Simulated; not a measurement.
# ZrCH3 (quartet): inputs that go wrong

2 inputs are run for ZrCH3 (quartet) as typed; the log has to tell whether the result can be used and what must change.

The runs use an electronic-structure code, Gaussian basis; the settings change from run to run.

14 further runs of the same task are left out: 5 that didn't finish, 9 set aside as unsound or not needed.

## 1. What is computed

The geometry is a PBE0/def2-TZVP stationary point (not a proven minimum) of the parent state, kept for this charge and spin. No spin-orbit coupling is included. Elements past krypton take def2 core potentials.

5 atoms, charge 0, spin multiplicity 4.

Atoms are counted from 1 here; the program's logs count them from 0.

Bond lengths: Zr1–C2 2.159 Å, C2–H3 1.100 Å, C2–H4 1.098 Å, C2–H5 1.098 Å. Angles: Zr1–C2–H3 106.5°, Zr1–C2–H4 111.6°, Zr1–C2–H5 111.6°, H3–C2–H4 109.0°, H3–C2–H5 109.0°, H4–C2–H5 109.0°.

## 2. Try 1

in.yaml reads:

```yaml
crystal:
  periodic: [false, false, false]
  atoms:
    - {symbol: Zr, position_ang: [0.000000, 0.000213, 0.316076]}
    - {symbol: C, position_ang: [0.000000, 0.003183, -1.842652]}
    - {symbol: H, position_ang: [-0.000116, -1.051188, -2.157485]}
    - {symbol: H, position_ang: [0.893681, 0.496882, -2.245935]}
    - {symbol: H, position_ang: [-0.893571, 0.497079, -2.245935]}
basis:
  gaussian: {orbitals: def2-SVP}
magnetization: {spin_polarized: false, initial_magnetization: 3}
correlation: {method: mp2, frozen_orbitals: {Zr: 20}}
accuracy: high
output: {forces: true}
```

The run is started by

```sh
$ dft run in.yaml --threads 1 --pin off --events-out ev --progress --plain --max-ram 2393MiB
```

Standard output:

```text
Functional definition: HF
  name "HF"
  cite "Fock, Z. Phys. 61, 126 (1930) doi:10.1007/BF01340294"
  parent pbe
  exchange = exact_x
  correlation = 0
Error: "frozen_orbitals" has no count for C
```

Run time: 0.03 s. Hardware: 1 thread of Arm Neoverse V2, shared host.

Diagnosis: The run was refused. The frozen-orbital counts are incomplete or too large. To mend it, leave frozen_orbitals out, or give each element a count that its core has.

## 3. Try 2

in.yaml reads:

```yaml
crystal:
  periodic: [false, false, false]
  atoms:
    - {symbol: Zr, position_ang: [0.000000, 0.000213, 0.316076]}
    - {symbol: C, position_ang: [0.000000, 0.003183, -1.842652]}
    - {symbol: H, position_ang: [-0.000116, -1.051188, -2.157485]}
    - {symbol: H, position_ang: [0.893681, 0.496882, -2.245935]}
    - {symbol: H, position_ang: [-0.893571, 0.497079, -2.245935]}
basis:
  gaussian: {orbitals: def2-SVP}
magnetization: {spin_polarized: false, initial_magnetization: 3}
correlation: {active_space: {window: {electrons: 5, orbitals: 5}, places: [1, 2]}}
scf: {lower_state_search: off}
```

The command is unchanged.

Standard output:

```text
Error: invalid value for `correlation.active_space`: name one of window, places and ras
```

Run time: 0.03 s. Hardware: 1 thread of Arm Neoverse V2, shared host.

What is wrong: The run was refused. The active space is defined twice. Fix: keep one definition.

## 4. How the runs ended

```tsv
try	level	ended	cause	time
1	MP2 on ROHF/def2-SVP	refused	the frozen-orbital counts are incomplete or too large	0.03 s
2	CASSCF(5,5)/def2-SVP	refused	the active space is defined twice	0.03 s
```

2 refused.
